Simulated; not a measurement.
# The series with 12 electrons, Ni¹⁶⁺ to Fm⁸⁸⁺

What does a rising nuclear charge do to the levels of a fixed set of electrons? The series is run ion by ion, all in [Ne] 3s2.

Method: Dirac Kohn-Sham, BLYP, spin-unpolarised, spherical densities, point nucleus. Code: a radial shooting solver on a logarithmic mesh, Libxc functionals.

**1. The atom as given**

```
electrons     : 12
ions          : Ni¹⁶⁺, Kr²⁴⁺, Ru³²⁺, Te⁴⁰⁺, Nd⁴⁸⁺, Er⁵⁶⁺, Os⁶⁴⁺, Po⁷²⁺, U⁸⁰⁺, Fm⁸⁸⁺
configuration : [Ne] 3s2
```

The outer shells:

[Ne] 3s2
```
[Ne] core
3s [↑↓]
```

In the logs a row gives level, spin channel, occupation and eigenvalue; Etot, Ekin, Encl (electron-nucleus), Eh (Hartree) and Exc are energies, all in hartree; err is the last residual, it the number of iterations.

**2. Ni¹⁶⁺**

Input:

```text
Z 28
configuration [Ne] 3s2 3p0 4s0 3d0
relativity Dirac
functional b88,lyp
spin unpolarised
j_filling energy
nucleus point
c 137.035999084
```

What it wrote:

```text
1s1/2   1   2.0000        -322.82560246
2s1/2   1   2.0000         -56.11713784
2p1/2   1   2.0000         -51.70648408
2p3/2   1   4.0000         -51.04439990
3s1/2   1   2.0000         -20.37402850
3p1/2   1   0.0000         -18.97917274
3p3/2   1   0.0000         -18.83732404
4s1/2   1   0.0000         -10.50234553
3d3/2   1   0.0000         -16.80836758
3d5/2   1   0.0000         -16.78159037
Etot -1393.8816883306397
Ekin 1418.8097367865112
Encl -3066.89926953513
Eh 301.27628660730966
Exc -47.06844218933055
err 1.675697197543307e-09
it 13
```

Highest occupied level: 3s1/2 at -554.41 eV.

From the orbitals of this run (lengths in bohr):

| level | occupation | energy (eV) | <r> | outermost maximum (interpolated) | 90 % within | nodes |
| --- | --- | --- | --- | --- | --- | --- |
| 2p1/2 | 2 | -1407.0 | 0.2096 | 0.162 | 0.342 | 0 |
| 2p3/2 | 4 | -1389.0 | 0.2127 | 0.164 | 0.347 | 0 |
| 3s1/2 | 2 | -554.41 | 0.6168 | 0.577 | 0.896 | 2 |
| 3p1/2 | 0 | -516.45 | 0.6040 | 0.560 | 0.894 | 1 |
| 3p3/2 | 0 | -512.59 | 0.6088 | 0.565 | 0.901 | 1 |
| 3d3/2 | 0 | -457.38 | 0.5548 | 0.468 | 0.849 | 0 |
| 3d5/2 | 0 | -456.65 | 0.5561 | 0.469 | 0.850 | 0 |
| 4s1/2 | 0 | -285.78 | 1.187 | 1.19 | 1.66 | 3 |

The radial density on a logarithmic grid:

| r (bohr) | 4πr²ρ (e/bohr) |
| --- | --- |
| 0.00179 | 0.6298 |
| 0.00250 | 1.168 |
| 0.00350 | 2.132 |
| 0.00486 | 3.755 |
| 0.00680 | 6.502 |
| 0.00951 | 10.78 |
| 0.0133 | 16.83 |
| 0.0185 | 23.99 |
| 0.0259 | 30.82 |
| 0.0362 | 34.07 |
| 0.0506 | 31.64 |
| 0.0703 | 26.65 |
| 0.0984 | 26.68 |
| 0.138 | 34.01 |
| 0.193 | 36.07 |
| 0.267 | 23.53 |
| 0.374 | 9.109 |
| 0.524 | 5.169 |
| 0.733 | 3.119 |
| 1.02 | 0.6296 |
| 1.42 | 0.02553 |

**3. Kr²⁴⁺**

Changes since step 2:

```diff
@@ -1,2 +1,2 @@
-Z 28
+Z 36
 configuration [Ne] 3s2 3p0 4s0 3d0
```

What it wrote:

```text
1s1/2   1   2.0000        -561.89779386
2s1/2   1   2.0000        -108.09301799
2p1/2   1   2.0000        -101.96783178
2p3/2   1   4.0000         -99.91954522
3s1/2   1   2.0000         -41.62509258
3p1/2   1   0.0000         -39.58229091
3p3/2   1   0.0000         -39.09889956
4s1/2   1   0.0000         -22.01982571
3d3/2   1   0.0000         -36.17582548
3d5/2   1   0.0000         -36.07006149
Etot -2413.8644301996687
Ekin 2488.222670852737
Encl -5244.5585471761
Eh 405.2140939887437
Exc -62.742647865049335
err 3.644006446495301e-09
it 14
```

Highest occupied level: 3s1/2 at -1132.7 eV.

**4. Ru³²⁺**

Changes since step 3:

```diff
@@ -1,2 +1,2 @@
-Z 36
+Z 44
 configuration [Ne] 3s2 3p0 4s0 3d0
```

What it wrote:

```text
1s1/2   1   2.0000        -871.57800229
2s1/2   1   2.0000        -177.91746982
2p1/2   1   2.0000        -169.97212102
2p3/2   1   4.0000        -164.97949567
3s1/2   1   2.0000         -70.57889800
3p1/2   1   0.0000         -67.85592033
3p3/2   1   0.0000         -66.61384868
4s1/2   1   0.0000         -37.79770805
3d3/2   1   0.0000         -62.79369533
3d5/2   1   0.0000         -62.50266562
Etot -3728.916654291288
Ekin 3906.920332950525
Encl -8068.7368933899215
Eh 511.814044112828
Exc -78.91413796471983
err 6.827398191287883e-09
it 13
```

3s1/2 is the highest filled level (-1920.5 eV).

**5. Te⁴⁰⁺**

Changes since step 4:

```diff
@@ -1,2 +1,2 @@
-Z 44
+Z 52
 configuration [Ne] 3s2 3p0 4s0 3d0
```

What it wrote:

```text
1s1/2   1   2.0000       -1255.73749373
2s1/2   1   2.0000        -266.73770588
2p1/2   1   2.0000        -256.83016990
2p3/2   1   4.0000        -246.36046670
3s1/2   1   2.0000        -107.61149144
3p1/2   1   0.0000        -104.16340064
3p3/2   1   0.0000        -101.47016319
4s1/2   1   0.0000         -57.99673162
3d3/2   1   0.0000         -96.74078694
3d5/2   1   0.0000         -96.08939670
Etot -5353.509457143258
Ekin 5724.9498830190505
Encl -11604.738635044872
Eh 622.0386608011013
Exc -95.75936591853755
err 4.931736441683514e-09
it 13
```

Highest occupied level: 3s1/2 at -2928.3 eV.

**6. Nd⁴⁸⁺**

Changes since step 5:

```diff
@@ -1,2 +1,2 @@
-Z 52
+Z 60
 configuration [Ne] 3s2 3p0 4s0 3d0
```

What it wrote:

```text
1s1/2   1   2.0000       -1719.57565717
2s1/2   1   2.0000        -376.11781807
2p1/2   1   2.0000        -364.05942830
2p3/2   1   4.0000        -344.24325784
3s1/2   1   2.0000        -153.23614105
3p1/2   1   0.0000        -149.00284168
3p3/2   1   0.0000        -143.78539936
4s1/2   1   0.0000         -82.83920799
3d3/2   1   0.0000        -138.12901049
3d5/2   1   0.0000        -136.85454834
Etot -7306.999744729742
Ekin 8013.668206618524
Encl -15944.165279524595
Eh 736.9902575329538
Exc -113.4929293566251
err 3.519410460226374e-09
it 13
```

Highest occupied level: 3s1/2 at -4169.8 eV.

**7. Er⁵⁶⁺**

Changes since step 6:

```diff
@@ -1,2 +1,2 @@
-Z 60
+Z 68
 configuration [Ne] 3s2 3p0 4s0 3d0
```

What it wrote:

```text
1s1/2   1   2.0000       -2270.03033873
2s1/2   1   2.0000        -508.16834245
2p1/2   1   2.0000        -493.70873568
2p3/2   1   4.0000        -458.85132915
3s1/2   1   2.0000        -208.14051793
3p1/2   1   0.0000        -203.04257455
3p3/2   1   0.0000        -193.70558114
4s1/2   1   0.0000        -112.62226492
3d3/2   1   0.0000        -187.10018084
3d5/2   1   0.0000        -184.83207972
Etot -9615.129304308673
Ekin 10875.710962368019
Encl -21216.468979266436
Eh 858.0197323573309
Exc -132.391019767587
err 2.7777231293854014e-09
it 13
```

The top filled level is 3s1/2, -5663.8 eV.

**8. Os⁶⁴⁺**

Changes since step 7:

```diff
@@ -1,2 +1,2 @@
-Z 68
+Z 76
 configuration [Ne] 3s2 3p0 4s0 3d0
```

What it wrote:

```text
1s1/2   1   2.0000       -2916.42189607
2s1/2   1   2.0000        -665.75313097
2p1/2   1   2.0000        -648.55695387
2p3/2   1   4.0000        -590.45022358
3s1/2   1   2.0000        -273.24679822
3p1/2   1   0.0000        -267.17886504
3p3/2   1   0.0000        -251.40576885
4s1/2   1   0.0000        -147.74100760
3d3/2   1   0.0000        -243.82616945
3d5/2   1   0.0000        -240.06397790
Etot -12312.371462747062
Ekin 14462.127961345037
Encl -27608.53751513038
Eh 986.8649751992768
Exc -152.82688416099364
err 2.8001132516984685e-09
it 13
```

Highest occupied level: 3s1/2 at -7435.4 eV.

**9. Po⁷²⁺**

Changes since step 8:

```diff
@@ -1,2 +1,2 @@
-Z 76
+Z 84
 configuration [Ne] 3s2 3p0 4s0 3d0
```

What it wrote:

```text
1s1/2   1   2.0000       -3671.49799957
2s1/2   1   2.0000        -852.82772918
2p1/2   1   2.0000        -832.43692932
2p3/2   1   4.0000        -739.34646700
3s1/2   1   2.0000        -349.80903464
3p1/2   1   0.0000        -342.62935757
3p3/2   1   0.0000        -317.09099693
4s1/2   1   0.0000        -188.72629281
3d3/2   1   0.0000        -308.51005335
3d5/2   1   0.0000        -302.59925341
Etot -15445.74006948048
Ekin 19003.442218083357
Encl -35399.720841226736
Eh 1125.8701584788723
Exc -175.33160481597372
err 3.2183334847846854e-09
it 13
```

The top filled level is 3s1/2, -9518.8 eV.

**10. U⁸⁰⁺**

Changes since step 9:

```diff
@@ -1,2 +1,2 @@
-Z 84
+Z 92
 configuration [Ne] 3s2 3p0 4s0 3d0
```

What it wrote:

```text
1s1/2   1   2.0000       -4553.22020160
2s1/2   1   2.0000       -1075.02198209
2p1/2   1   2.0000       -1050.79117467
2p3/2   1   4.0000        -905.88426648
3s1/2   1   2.0000        -439.57833017
3p1/2   1   0.0000        -431.09117301
3p3/2   1   0.0000        -390.99688501
4s1/2   1   0.0000        -236.30832173
3d3/2   1   0.0000        -381.38746548
3d5/2   1   0.0000        -372.49279286
Etot -19081.314401712592
Ekin 24870.10317853897
Encl -45029.08131834961
Eh 1278.3714035959588
Exc -200.7076654979191
err 3.7245286502322745e-09
it 13
```

3s1/2 is the highest filled level (-11961.5 eV).

**11. Fm⁸⁸⁺**

Changes since step 10:

```diff
@@ -1,2 +1,2 @@
-Z 92
+Z 100
 configuration [Ne] 3s2 3p0 4s0 3d0
```

What it wrote:

```text
1s1/2   1   2.0000       -5588.04997028
2s1/2   1   2.0000       -1340.71895862
2p1/2   1   2.0000       -1311.69586600
2p3/2   1   4.0000       -1090.43685296
3s1/2   1   2.0000        -545.10347014
3p1/2   1   0.0000        -535.02758639
3p3/2   1   0.0000        -473.38886202
4s1/2   1   0.0000        -291.53102864
3d3/2   1   0.0000        -462.72738287
3d5/2   1   0.0000        -449.80342037
Etot -23316.27339029628
Ekin 32701.85342717484
Encl -57237.30681393802
Eh 1449.4425371428629
Exc -230.26254067596346
err 4.2471703738180615e-09
it 13
```

Highest occupied level: 3s1/2 at -14833.0 eV.

**12. Summary of results**

| ion | E (hartree) | ε(3p1/2, empty) (eV) | ε(3p3/2, empty) (eV) | ε(3d3/2, empty) (eV) | ε(3d5/2, empty) (eV) | ε(4s1/2, empty) (eV) | <r>(4s1/2) (bohr) |
| --- | --- | --- | --- | --- | --- | --- | --- |
| Ni¹⁶⁺ | -1393.88169 | -516.45 | -512.59 | -457.38 | -456.65 | -285.78 | 1.187 |
| Kr²⁴⁺ | -2413.86443 | -1077.1 | -1063.9 | -984.39 | -981.52 | -599.19 | 0.8446 |
| Ru³²⁺ | -3728.91665 | -1846.5 | -1812.7 | -1708.7 | -1700.8 | -1028.5 | 0.6534 |
| Te⁴⁰⁺ | -5353.50946 | -2834.4 | -2761.1 | -2632.5 | -2614.7 | -1578.2 | 0.5305 |
| Nd⁴⁸⁺ | -7306.9997 | -4054.6 | -3912.6 | -3758.7 | -3724.0 | -2254.2 | 0.4444 |
| Er⁵⁶⁺ | -9615.1293 | -5525.1 | -5271.0 | -5091.3 | -5029.5 | -3064.6 | 0.3803 |
| Os⁶⁴⁺ | -12312.3715 | -7270.3 | -6841.1 | -6634.8 | -6532.5 | -4020.2 | 0.3304 |
| Po⁷²⁺ | -15445.7401 | -9323.4 | -8628.5 | -8395.0 | -8234.1 | -5135.5 | 0.2903 |
| U⁸⁰⁺ | -19081.3144 | -11730.6 | -10639.6 | -10378.1 | -10136.0 | -6430.3 | 0.2569 |
| Fm⁸⁸⁺ | -23316.2734 | -14558.8 | -12881.6 | -12591.5 | -12239.8 | -7933.0 | 0.2285 |

Between Ni¹⁶⁺ and Fm⁸⁸⁺, 4s1/2 binds 27.8 times more strongly and its mean radius falls by a factor 5.20. The order of these tabulated levels, which need not hold every outer shell, does not change along the series. The configuration is held, so it need not be the ground state of every ion.

Time and hardware: 10 timed runs behind this took 0.06 to 0.07 s of wall time each (median 0.06 s), on one thread (processor not recorded).
